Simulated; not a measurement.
**CH₇BOSSi: one molecule under many settings**

Aim: run CH₇BOSSi under a spread of inputs, and see what each costs and gives.

The runs use an electronic-structure code, Gaussian basis; the settings change from run to run.

## 1. The geometry

The structure was relaxed beforehand with PBE0-D4 in a triple-zeta def2 set.

12 atoms, charge 0, spin multiplicity 1.

Atoms are counted from 1 here; the program's logs count them from 0.

Bond lengths: C1–S2 1.808 Å, C1–H6 1.089 Å, C1–H7 1.089 Å, C1–H8 1.089 Å, S2–B3 1.799 Å, B3–O4 1.352 Å, B3–H9 1.199 Å, O4–Si5 1.654 Å, Si5–H10 1.484 Å, Si5–H11 1.481 Å, Si5–H12 1.484 Å. Angles: S2–C1–H6 109.8°, S2–C1–H7 109.3°, S2–C1–H8 109.2°, H6–C1–H7 109.6°, H6–C1–H8 109.6°, H7–C1–H8 109.3°, C1–S2–B3 102.8°, S2–B3–O4 121.0°, S2–B3–H9 119.3°, O4–B3–H9 119.6°, B3–O4–Si5 135.1°, O4–Si5–H10 110.0°, O4–Si5–H11 106.8°, O4–Si5–H12 109.9°, H10–Si5–H11 110.2°, H10–Si5–H12 109.8°, H11–Si5–H12 110.2°.

## 2. HF/pcseg-2

in.yaml

```yaml
crystal:
  periodic: [false, false, false]
  atoms:
    - {symbol: C, position_ang: [-2.147360, 0.422837, 1.388459]}
    - {symbol: S, position_ang: [-0.479993, 0.705990, 0.748957]}
    - {symbol: B, position_ang: [-0.236836, -0.689581, -0.359932]}
    - {symbol: O, position_ang: [0.918091, -0.841563, -1.045650]}
    - {symbol: Si, position_ang: [2.333851, 0.006358, -1.158906]}
    - {symbol: H, position_ang: [-2.569190, -0.472627, 0.934429]}
    - {symbol: H, position_ang: [-2.102199, 0.298162, 2.469514]}
    - {symbol: H, position_ang: [-2.772719, 1.282294, 1.150554]}
    - {symbol: H, position_ang: [-1.114349, -1.495716, -0.490656]}
    - {symbol: H, position_ang: [2.962841, 0.125287, 0.180422]}
    - {symbol: H, position_ang: [3.215508, -0.755288, -2.072471]}
    - {symbol: H, position_ang: [2.069357, 1.358647, -1.710817]}
basis:
  gaussian: {orbitals: pcseg-2}
hamiltonian: {xc: {name: HF}}
output: {forces: true}
```

The run is started by

```bash
$ dft run in.yaml --threads 4 --pin off --events-out ev --progress --plain --max-ram 10444MiB
```

Log:

```text
Functional definition: HF
  name "HF"
  cite "Fock, Z. Phys. 61, 126 (1930) doi:10.1007/BF01340294"
  parent pbe
  exchange = exact_x
  correlation = 0
1689 factors; their error is unknown
mean field evaluation 1: about -22530.6098 eV, gradient 4.0e1 eV
mean field evaluation 2: about -22533.3132 eV, gradient 2.3e1 eV
mean field evaluation 4: about -22534.3262 eV, gradient 8.9e-1 eV
mean field evaluation 8: about -22534.8663 eV, gradient 6.0e-1 eV
mean field -22534.86663299 eV, -828.1410740812 hartree, gradient 1.9e-5 eV, S^2 0.000000; 0 other end points of the search recorded, 0 dependent functions left out
the calculation of the forces begins
reference -22534.86663299 eV, -828.1410740812 hartree; 28, 28 occupied and 228, 228 virtual orbitals, 1689 factors
Total energy: -22534.86663299 eV, -828.1410740812 hartree
Atom 0 at    -2.147360     0.422837     1.388459 Å, force    -0.484449    -0.033763     0.214612 eV/Å
Atom 1 at    -0.479993     0.705990     0.748957 Å, force     0.000598     0.206239     0.145574 eV/Å
Atom 2 at    -0.236836    -0.689581    -0.359932 Å, force     0.314511    -0.508139    -0.510922 eV/Å
Atom 3 at     0.918091    -0.841563    -1.045650 Å, force     0.126383     0.503273     0.291243 eV/Å
Atom 4 at     2.333851     0.006358    -1.158906 Å, force    -0.250629    -0.293182    -0.081038 eV/Å
Atom 5 at    -2.569190    -0.472627     0.934429 Å, force     0.108700     0.356105     0.209338 eV/Å
Atom 6 at    -2.102199     0.298162     2.469514 Å, force    -0.042876     0.040199    -0.380762 eV/Å
Atom 7 at    -2.772719     1.282294     1.150554 Å, force     0.199216    -0.316642     0.096522 eV/Å
Atom 8 at    -1.114349    -1.495716    -0.490656 Å, force     0.203156     0.152588     0.005022 eV/Å
Atom 9 at     2.962841     0.125287     0.180422 Å, force    -0.106293    -0.018767    -0.241140 eV/Å
Atom 10 at     3.215508    -0.755288    -2.072471 Å, force    -0.122585     0.147034     0.153689 eV/Å
Atom 11 at     2.069357     1.358647    -1.710817 Å, force     0.054268    -0.234944     0.097862 eV/Å
Dipole moment:    -0.200246     0.004351     0.104919 e Å
```

Wall time 3.1 s (4 threads of Arm Neoverse V1, shared host); peak memory 0.76 GiB.

Largest force 0.786 eV/Å, dipole 1.09 D.

## 3. B3LYP5/cc-pVTZ

Options: atoms shaken by 0.15 Å.

in.yaml

```yaml
crystal:
  periodic: [false, false, false]
  atoms:
    - {symbol: C, position_ang: [-1.950353, 0.456916, 1.242877]}
    - {symbol: S, position_ang: [-0.270765, 0.434203, 0.572632]}
    - {symbol: B, position_ang: [-0.181745, -0.802910, -0.290139]}
    - {symbol: O, position_ang: [1.145635, -0.717832, -1.147799]}
    - {symbol: Si, position_ang: [2.593233, 0.008242, -0.941654]}
    - {symbol: H, position_ang: [-2.671770, -0.577472, 0.898238]}
    - {symbol: H, position_ang: [-1.967024, 0.339820, 2.312293]}
    - {symbol: H, position_ang: [-2.870452, 1.325729, 1.065259]}
    - {symbol: H, position_ang: [-0.991317, -1.710780, -0.540680]}
    - {symbol: H, position_ang: [2.967733, 0.230445, 0.182413]}
    - {symbol: H, position_ang: [3.408161, -0.746294, -2.154976]}
    - {symbol: H, position_ang: [2.151230, 1.126597, -1.567680]}
basis:
  gaussian: {orbitals: cc-pVTZ}
hamiltonian: {xc: {name: B3LYP5}}
output: {forces: true}
```

Same command.

Log:

```text
Functional definition: B3LYP5
  name "B3LYP5"
  cite "Stephens, Devlin, Chabalowski & Frisch, J. Phys. Chem. 98, 11623 (1994) doi:10.1021/j100096a001"
  cite "Becke, Phys. Rev. A 38, 3098 (1988) doi:10.1103/PhysRevA.38.3098"
  cite "Lee, Yang & Parr, Phys. Rev. B 37, 785 (1988) doi:10.1103/PhysRevB.37.785"
  cite "Vosko, Wilk & Nusair, Can. J. Phys. 58, 1200 (1980) doi:10.1139/p80-159"
  parameter a0 = 0.2
  parameter ax = 0.72
  parameter ac = 0.81
  exchange = (1 - a0 - ax)*slater_x + ax*b88_x + a0*exact_x
  correlation = (1 - ac)*vwn5_c + ac*lyp_c
1531 factors; their error is unknown
mean field evaluation 1: about -22574.1520 eV, gradient 6.6e1 eV
mean field evaluation 2: about -22543.9499 eV, gradient 1.4e2 eV
mean field evaluation 4: about -22582.4308 eV, gradient 1.1e1 eV
mean field evaluation 8: about -22582.6897 eV, gradient 2.1e-1 eV
mean field evaluation 16: about -22582.7056 eV, gradient 5.6e-4 eV
mean field -22582.70559614 eV, -829.8991235506 hartree, gradient 2.6e-5 eV, S^2 0.000000; 0 other end points of the search recorded, 0 dependent functions left out
the calculation of the forces begins
reference -22582.70590481 eV, -829.8991348939 hartree; 28, 28 occupied and 228, 228 virtual orbitals, 1531 factors
Total energy: -22582.70590481 eV, -829.8991348939 hartree
Atom 0 at    -1.950353     0.456916     1.242877 Å, force    -5.987579    -1.612806    -0.476959 eV/Å
Atom 1 at    -0.270765     0.434203     0.572632 Å, force    -1.820584     9.792935     6.643662 eV/Å
Atom 2 at    -0.181745    -0.802910    -0.290139 Å, force     3.362004    -9.235304    -9.309887 eV/Å
Atom 3 at     1.145635    -0.717832    -1.147799 Å, force    -4.072954    -2.515824     2.802176 eV/Å
Atom 4 at     2.593233     0.008242    -0.941654 Å, force    -2.120606    -3.858133   -10.578137 eV/Å
Atom 5 at    -2.671770    -0.577472     0.898238 Å, force     2.525535     2.816578     0.663134 eV/Å
Atom 6 at    -1.967024     0.339820     2.312293 Å, force     0.431639     0.141652     0.458669 eV/Å
Atom 7 at    -2.870452     1.325729     1.065259 Å, force     3.438080    -1.795055    -0.116945 eV/Å
Atom 8 at    -0.991317    -1.710780    -0.540680 Å, force     0.936568     0.854987     0.254306 eV/Å
Atom 9 at     2.967733     0.230445     0.182413 Å, force     3.396459     1.204320     8.826541 eV/Å
Atom 10 at     3.408161    -0.746294    -2.154976 Å, force    -0.199122     0.772035     1.997369 eV/Å
Atom 11 at     2.151230     1.126597    -1.567680 Å, force     0.110560     3.434616    -1.163928 eV/Å
Dipole moment:    -0.323629     0.131700     0.587308 e Å
```

Wall time 4.6 s (4 threads of Arm Neoverse V1, shared host); peak memory 0.76 GiB.

Largest force 13.538 eV/Å, dipole 3.28 D.

## 4. r2SCAN/aug-cc-pVDZ

Set apart from the defaults: atoms shaken by 0.08 Å, D4 dispersion, relativity set to none, high accuracy.

in.yaml

```yaml
crystal:
  periodic: [false, false, false]
  atoms:
    - {symbol: C, position_ang: [-2.208270, 0.416530, 1.428477]}
    - {symbol: S, position_ang: [-0.381921, 0.710025, 0.626927]}
    - {symbol: B, position_ang: [-0.265200, -0.732792, -0.448331]}
    - {symbol: O, position_ang: [0.914145, -0.818509, -0.982015]}
    - {symbol: Si, position_ang: [2.365889, 0.131471, -1.096171]}
    - {symbol: H, position_ang: [-2.487060, -0.560514, 1.063343]}
    - {symbol: H, position_ang: [-2.109236, 0.527175, 2.613216]}
    - {symbol: H, position_ang: [-2.733431, 1.221443, 1.107081]}
    - {symbol: H, position_ang: [-1.154020, -1.449845, -0.462974]}
    - {symbol: H, position_ang: [3.029481, 0.266984, 0.206674]}
    - {symbol: H, position_ang: [3.176570, -0.727941, -2.084755]}
    - {symbol: H, position_ang: [2.016205, 1.326464, -1.738500]}
basis:
  gaussian: {orbitals: aug-cc-pVDZ}
hamiltonian: {xc: {name: r2SCAN}, dispersion: d4, pseudopotentials: {relativity: none}}
accuracy: high
output: {forces: true}
```

Same command.

Log:

```text
Functional definition: r2SCAN
  name "r2SCAN"
  cite "Furness, Kaplan, Ning, Perdew & Sun, J. Phys. Chem. Lett. 11, 8208 (2020) doi:10.1021/acs.jpclett.0c02405"
  cite "Furness, Kaplan, Ning, Perdew & Sun, J. Phys. Chem. Lett. 11, 9248 (2020) doi:10.1021/acs.jpclett.0c03077"
  parent r2scan
  parameter k0 = 0.174
  parameter k1 = 0.065
  parameter a1 = 4.9479
  exchange = r2scan_x(k0 = k0, k1 = k1, a1 = a1)
  correlation = r2scan_c
3723 factors; integrals over basis functions are off by at most 3.5e-9 eV
mean field evaluation 1: about -22573.9877 eV, gradient 7.3e1 eV
mean field evaluation 2: about -22537.5880 eV, gradient 1.4e2 eV
mean field evaluation 4: about -22585.2290 eV, gradient 1.5e1 eV
mean field evaluation 8: about -22585.7704 eV, gradient 7.7e-1 eV
mean field evaluation 16: about -22585.7723 eV, gradient 4.1e-5 eV
mean field -22585.77226948 eV, -830.0118217172 hartree, gradient 2.7e-8 eV, S^2 0.000000; 0 other end points of the search recorded, 0 dependent functions left out
the calculation of the forces begins
reference -22585.77227446 eV, -830.0118219002 hartree; 28, 28 occupied and 158, 158 virtual orbitals, 3723 factors
Total energy: -22585.83793494 eV, -830.0142348782 hartree
Atom 0 at    -2.208270     0.416530     1.428477 Å, force     4.200986    -1.043310     2.957498 eV/Å
Atom 1 at    -0.381921     0.710025     0.626927 Å, force    -2.422659     0.283459     1.556323 eV/Å
Atom 2 at    -0.265200    -0.732792    -0.448331 Å, force    -0.486893     1.821523     1.903950 eV/Å
Atom 3 at     0.914145    -0.818509    -0.982015 Å, force     2.933849    -0.839039    -1.938028 eV/Å
Atom 4 at     2.365889     0.131471    -1.096171 Å, force    -0.127781    -2.818413    -0.497352 eV/Å
Atom 5 at    -2.487060    -0.560514     1.063343 Å, force    -0.388017    -0.295904     0.066931 eV/Å
Atom 6 at    -2.109236     0.527175     2.613216 Å, force    -0.060068    -0.640435    -2.507758 eV/Å
Atom 7 at    -2.733431     1.221443     1.107081 Å, force    -2.121216     2.442626    -1.366245 eV/Å
Atom 8 at    -1.154020    -1.449845    -0.462974 Å, force    -1.038317    -1.307850    -0.506304 eV/Å
Atom 9 at     3.029481     0.266984     0.206674 Å, force     0.100716     0.078838     0.358809 eV/Å
Atom 10 at     3.176570    -0.727941    -2.084755 Å, force    -0.184911     0.501307     0.637493 eV/Å
Atom 11 at     2.016205     1.326464    -1.738500 Å, force    -0.405688     1.817198    -0.665318 eV/Å
Dipole moment:    -0.043979     0.067190     0.065248 e Å
```

It took 18 s on 4 threads of Arm Neoverse V1, shared host; peak memory 1.1 GiB.

Largest force 5.242 eV/Å, dipole 0.50 D.

## 5. BLYP/cc-pVTZ-DK

Options: charge -1, multiplicity 2, atoms shaken by 0.08 Å.

in.yaml

```yaml
crystal:
  periodic: [false, false, false]
  atoms:
    - {symbol: C, position_ang: [-2.248474, 0.474989, 1.387835]}
    - {symbol: S, position_ang: [-0.299450, 0.831953, 0.664015]}
    - {symbol: B, position_ang: [-0.178286, -0.610262, -0.353977]}
    - {symbol: O, position_ang: [0.824450, -0.809619, -0.979206]}
    - {symbol: Si, position_ang: [2.415920, 0.066260, -1.241938]}
    - {symbol: H, position_ang: [-2.531826, -0.433581, 1.000653]}
    - {symbol: H, position_ang: [-2.130172, 0.221061, 2.515893]}
    - {symbol: H, position_ang: [-2.838571, 1.463725, 1.124160]}
    - {symbol: H, position_ang: [-1.179130, -1.522715, -0.447069]}
    - {symbol: H, position_ang: [2.816904, 0.078236, 0.186216]}
    - {symbol: H, position_ang: [3.151644, -0.748862, -2.016100]}
    - {symbol: H, position_ang: [1.950305, 1.429878, -1.635122]}
basis:
  gaussian: {orbitals: cc-pVTZ-DK}
total_charge: -1
magnetization: {spin_polarized: true, initial_magnetization: 1}
hamiltonian: {xc: {name: BLYP}}
output: {forces: true}
```

Same command.

Log:

```text
Functional definition: BLYP
  name "BLYP"
  cite "Becke, Phys. Rev. A 38, 3098 (1988) doi:10.1103/PhysRevA.38.3098"
  cite "Lee, Yang & Parr, Phys. Rev. B 37, 785 (1988) doi:10.1103/PhysRevB.37.785"
  parameter beta = 0.0042
  parameter a = 0.04918
  parameter b = 0.132
  parameter c = 0.2533
  parameter d = 0.349
  exchange = b88_x(beta = beta)
  correlation = lyp_c(a = a, b = b, c = c, d = d)
1504 factors; their error is unknown
mean field evaluation 1: about -22626.2294 eV, gradient 4.7e1 eV
mean field evaluation 2: about -22588.8799 eV, gradient 9.2e1 eV
mean field evaluation 4: about -22634.8615 eV, gradient 1.2e1 eV
mean field evaluation 8: about -22636.4035 eV, gradient 6.5e-1 eV
mean field evaluation 16: about -22636.3503 eV, gradient 2.2e-3 eV
mean field evaluation 32: about -22635.7668 eV, gradient 2.7e-4 eV
mean field -22636.35026006 eV, -831.8705285879 hartree, gradient 8.4e-5 eV, S^2 0.751814; 3 other end points of the search recorded, 0 dependent functions left out
the calculation of the forces begins
reference -22636.35066291 eV, -831.8705433925 hartree; 29, 28 occupied and 227, 228 virtual orbitals, 1504 factors
Total energy: -22636.35066291 eV, -831.8705433925 hartree
Relativity: scalar
Atom 0 at    -2.248474     0.474989     1.387835 Å, force     0.659076     3.141296     2.498866 eV/Å
Atom 1 at    -0.299450     0.831953     0.664015 Å, force    -1.076745     1.173069     1.282749 eV/Å
Atom 2 at    -0.178286    -0.610262    -0.353977 Å, force    -8.309667    -0.452092     3.871284 eV/Å
Atom 3 at     0.824450    -0.809619    -0.979206 Å, force     8.872652    -2.123675    -6.116815 eV/Å
Atom 4 at     2.415920     0.066260    -1.241938 Å, force    -2.332488     2.290959     3.014547 eV/Å
Atom 5 at    -2.531826    -0.433581     1.000653 Å, force    -1.056040    -1.798228    -1.714006 eV/Å
Atom 6 at    -2.130172     0.221061     2.515893 Å, force    -0.300249     1.099175    -1.351525 eV/Å
Atom 7 at    -2.838571     1.463725     1.124160 Å, force     0.756780    -2.173073     0.691738 eV/Å
Atom 8 at    -1.179130    -1.522715    -0.447069 Å, force     1.051558     1.223580     0.278013 eV/Å
Atom 9 at     2.816904     0.078236     0.186216 Å, force     0.299889     0.028405     0.180239 eV/Å
Atom 10 at     3.151644    -0.748862    -2.016100 Å, force     1.420787    -2.280459    -2.294566 eV/Å
Atom 11 at     1.950305     1.429878    -1.635122 Å, force     0.014448    -0.128957    -0.340524 eV/Å
Dipole moment:    -0.072758    -0.034117    -0.043267 e Å
```

Run time: 10 s. Hardware: 4 threads of Arm Neoverse V1, shared host; peak memory 0.49 GiB.

Largest force 10.984 eV/Å, ⟨S²⟩ 0.752.

## 6. revPBE0/def2-SVPD

This run has atoms shaken by 0.08 Å, high accuracy.

in.yaml

```yaml
crystal:
  periodic: [false, false, false]
  atoms:
    - {symbol: C, position_ang: [-1.958087, 0.366813, 1.482689]}
    - {symbol: S, position_ang: [-0.449622, 0.734660, 0.703918]}
    - {symbol: B, position_ang: [-0.193117, -0.613126, -0.336710]}
    - {symbol: O, position_ang: [0.924114, -0.928481, -1.131174]}
    - {symbol: Si, position_ang: [2.379322, -0.042257, -1.141513]}
    - {symbol: H, position_ang: [-2.673192, -0.503223, 0.899017]}
    - {symbol: H, position_ang: [-2.090584, 0.231500, 2.378514]}
    - {symbol: H, position_ang: [-2.756010, 1.237753, 1.238079]}
    - {symbol: H, position_ang: [-1.154051, -1.459214, -0.461577]}
    - {symbol: H, position_ang: [2.958601, 0.195820, 0.186295]}
    - {symbol: H, position_ang: [3.277100, -0.754912, -2.114867]}
    - {symbol: H, position_ang: [2.005625, 1.331407, -1.760164]}
basis:
  gaussian: {orbitals: def2-SVPD}
hamiltonian: {xc: {name: revPBE0}}
accuracy: high
```

Same command.

Log:

```text
Functional definition: revPBE0
  name "revPBE0"
  cite "Zhang & Yang, Phys. Rev. Lett. 80, 890 (1998) doi:10.1103/PhysRevLett.80.890"
  cite "Adamo & Barone, J. Chem. Phys. 110, 6158 (1999) doi:10.1063/1.478522"
  cite "Perdew, Burke & Ernzerhof, Phys. Rev. Lett. 77, 3865 (1996) doi:10.1103/PhysRevLett.77.3865"
  parameter a = 0.25
  parameter kappa = 1.245
  parameter beta = 0.06672455060314922
  exchange = (1 - a)*pbe_x(kappa = kappa, mu = beta*pi^2/3) + a*exact_x
  correlation = pbe_c(beta = beta)
3400 factors; integrals over basis functions are off by at most 3.7e-9 eV
mean field evaluation 1: about -22568.5865 eV, gradient 5.5e1 eV
mean field evaluation 2: about -22557.9784 eV, gradient 9.0e1 eV
mean field evaluation 4: about -22574.5593 eV, gradient 4.7e0 eV
mean field evaluation 8: about -22574.7895 eV, gradient 2.2e-1 eV
mean field evaluation 16: about -22574.7897 eV, gradient 6.9e-5 eV
mean field -22574.78968998 eV, -829.6082193648 hartree, gradient 5.0e-8 eV, S^2 0.000000; 0 other end points of the search recorded, 0 dependent functions left out
reference -22574.78969574 eV, -829.6082195765 hartree; 28, 28 occupied and 142, 142 virtual orbitals, 3400 factors
Total energy: -22574.78969574 eV, -829.6082195765 hartree
```

It took 8.5 s on 4 threads of Arm Neoverse V1, shared host; peak memory 0.93 GiB.

## 7. revPBE0/STO-3G

This run has D3(BJ) with three-body dispersion, relativity set to scalar, high accuracy, the search for lower states set to light.

in.yaml

```yaml
crystal:
  periodic: [false, false, false]
  atoms:
    - {symbol: C, position_ang: [-2.147360, 0.422837, 1.388459]}
    - {symbol: S, position_ang: [-0.479993, 0.705990, 0.748957]}
    - {symbol: B, position_ang: [-0.236836, -0.689581, -0.359932]}
    - {symbol: O, position_ang: [0.918091, -0.841563, -1.045650]}
    - {symbol: Si, position_ang: [2.333851, 0.006358, -1.158906]}
    - {symbol: H, position_ang: [-2.569190, -0.472627, 0.934429]}
    - {symbol: H, position_ang: [-2.102199, 0.298162, 2.469514]}
    - {symbol: H, position_ang: [-2.772719, 1.282294, 1.150554]}
    - {symbol: H, position_ang: [-1.114349, -1.495716, -0.490656]}
    - {symbol: H, position_ang: [2.962841, 0.125287, 0.180422]}
    - {symbol: H, position_ang: [3.215508, -0.755288, -2.072471]}
    - {symbol: H, position_ang: [2.069357, 1.358647, -1.710817]}
basis:
  gaussian: {orbitals: STO-3G}
hamiltonian: {xc: {name: revPBE0}, dispersion: d3bjatm, pseudopotentials: {relativity: scalar}}
accuracy: high
scf: {lower_state_search: light}
```

Launched as before.

Log:

```text
Functional definition: revPBE0
  name "revPBE0"
  cite "Zhang & Yang, Phys. Rev. Lett. 80, 890 (1998) doi:10.1103/PhysRevLett.80.890"
  cite "Adamo & Barone, J. Chem. Phys. 110, 6158 (1999) doi:10.1063/1.478522"
  cite "Perdew, Burke & Ernzerhof, Phys. Rev. Lett. 77, 3865 (1996) doi:10.1103/PhysRevLett.77.3865"
  parameter a = 0.25
  parameter kappa = 1.245
  parameter beta = 0.06672455060314922
  exchange = (1 - a)*pbe_x(kappa = kappa, mu = beta*pi^2/3) + a*exact_x
  correlation = pbe_c(beta = beta)
821 factors; integrals over basis functions are off by at most 1.5e-8 eV
mean field evaluation 1: about -22361.3423 eV, gradient 2.0e1 eV
mean field evaluation 2: about -22361.3237 eV, gradient 2.3e1 eV
mean field evaluation 4: about -22362.7353 eV, gradient 6.6e-1 eV
mean field evaluation 8: about -22362.6699 eV, gradient 9.1e-3 eV
mean field evaluation 16: about -22362.6699 eV, gradient 1.0e-7 eV
mean field -22362.66989898 eV, -821.8129608255 hartree, gradient 2.4e-8 eV, S^2 0.000000; 0 other end points of the search recorded, 0 dependent functions left out
reference -22362.66990157 eV, -821.8129609206 hartree; 28, 28 occupied and 12, 12 virtual orbitals, 821 factors
Total energy: -22363.24392008 eV, -821.8340557116 hartree
Relativity: scalar
```

Run time: 1.2 s. Hardware: 4 threads of Arm Neoverse V1, shared host.

(Part 1 of 2 ends here.)
